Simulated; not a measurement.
# InGaAs2: other elements on the same sites, part 3 of 3

Aim: put other elements on the sites of InGaAs2 (In → B), relax each crystal within the symmetry of the start, and see how size, gap and stability follow.

DFT r2SCAN, scalar-relativistic, plane waves, PAW. Earlier steps stand in the parts before.

## Step 7: The crystals compared

Lengths are those of the vectors of the cell that was run:

```csv
swap,formula,volume (Å³/atom),a (Å),b (Å),c (Å),gap (eV),space group,ΔH_f (eV/atom)
none,InGaAs2,25.62,7.238,7.238,7.238,0.12 d,R3m (160),-0.387
"Ga → B, In → Tl",TlBAs2,21.35,7.103,7.103,7.103,metal,R3m (160),0.407
In → B,GaBAs2,18.12,6.492,6.492,6.492,0.62 d,R3m (160),-0.052
```

Lengths are those of the computed cell. Gaps are Kohn-Sham gaps over the whole zone (d direct, i indirect). Formation energies count from the elements' standard states in the same functional (gases as molecules), at zero temperature and without zero-point motion. Rows of earlier swaps come from the sessions before.

## Step 8: Summary of results

The summary covers parts 1 to 3.

```
       quantity                                           value
In → B (GaBAs2)  18.12 Å³/atom, gap 0.62 eV, ΔH_f -0.05 eV/atom
```

In words: The volume per atom runs from -29.3 % (GaBAs2) to -16.7 % (TlBAs2) against the relaxed parent. The start has a gap, but TlBAs2 comes out metallic. InGaAs2 has the lowest formation energy in this structure (-0.39 eV/atom). TlBAs2 lies above the elements, so it would not form from them in this structure. A negative value alone does not show stability: other structures and competing compounds were not computed.

Spin-orbit coupling is left out, though the cell holds In, Tl; it can move the gap.

Timing: 6 of the runs behind this (inputs of 4 atoms) needed 21 s to 8 min of wall time each (median 2.2 min), on one thread of Intel Xeon 6975P-C (Granite Rapids) or virtual AMD Turin (Zen 5). For example: r2SCAN single point, 21 s; r2SCAN cell relaxation (4 runs), 1.7 to 8 min each. The times give a sense of scale, and aren't a controlled comparison. The hosts were shared with other jobs. The program was a development build.
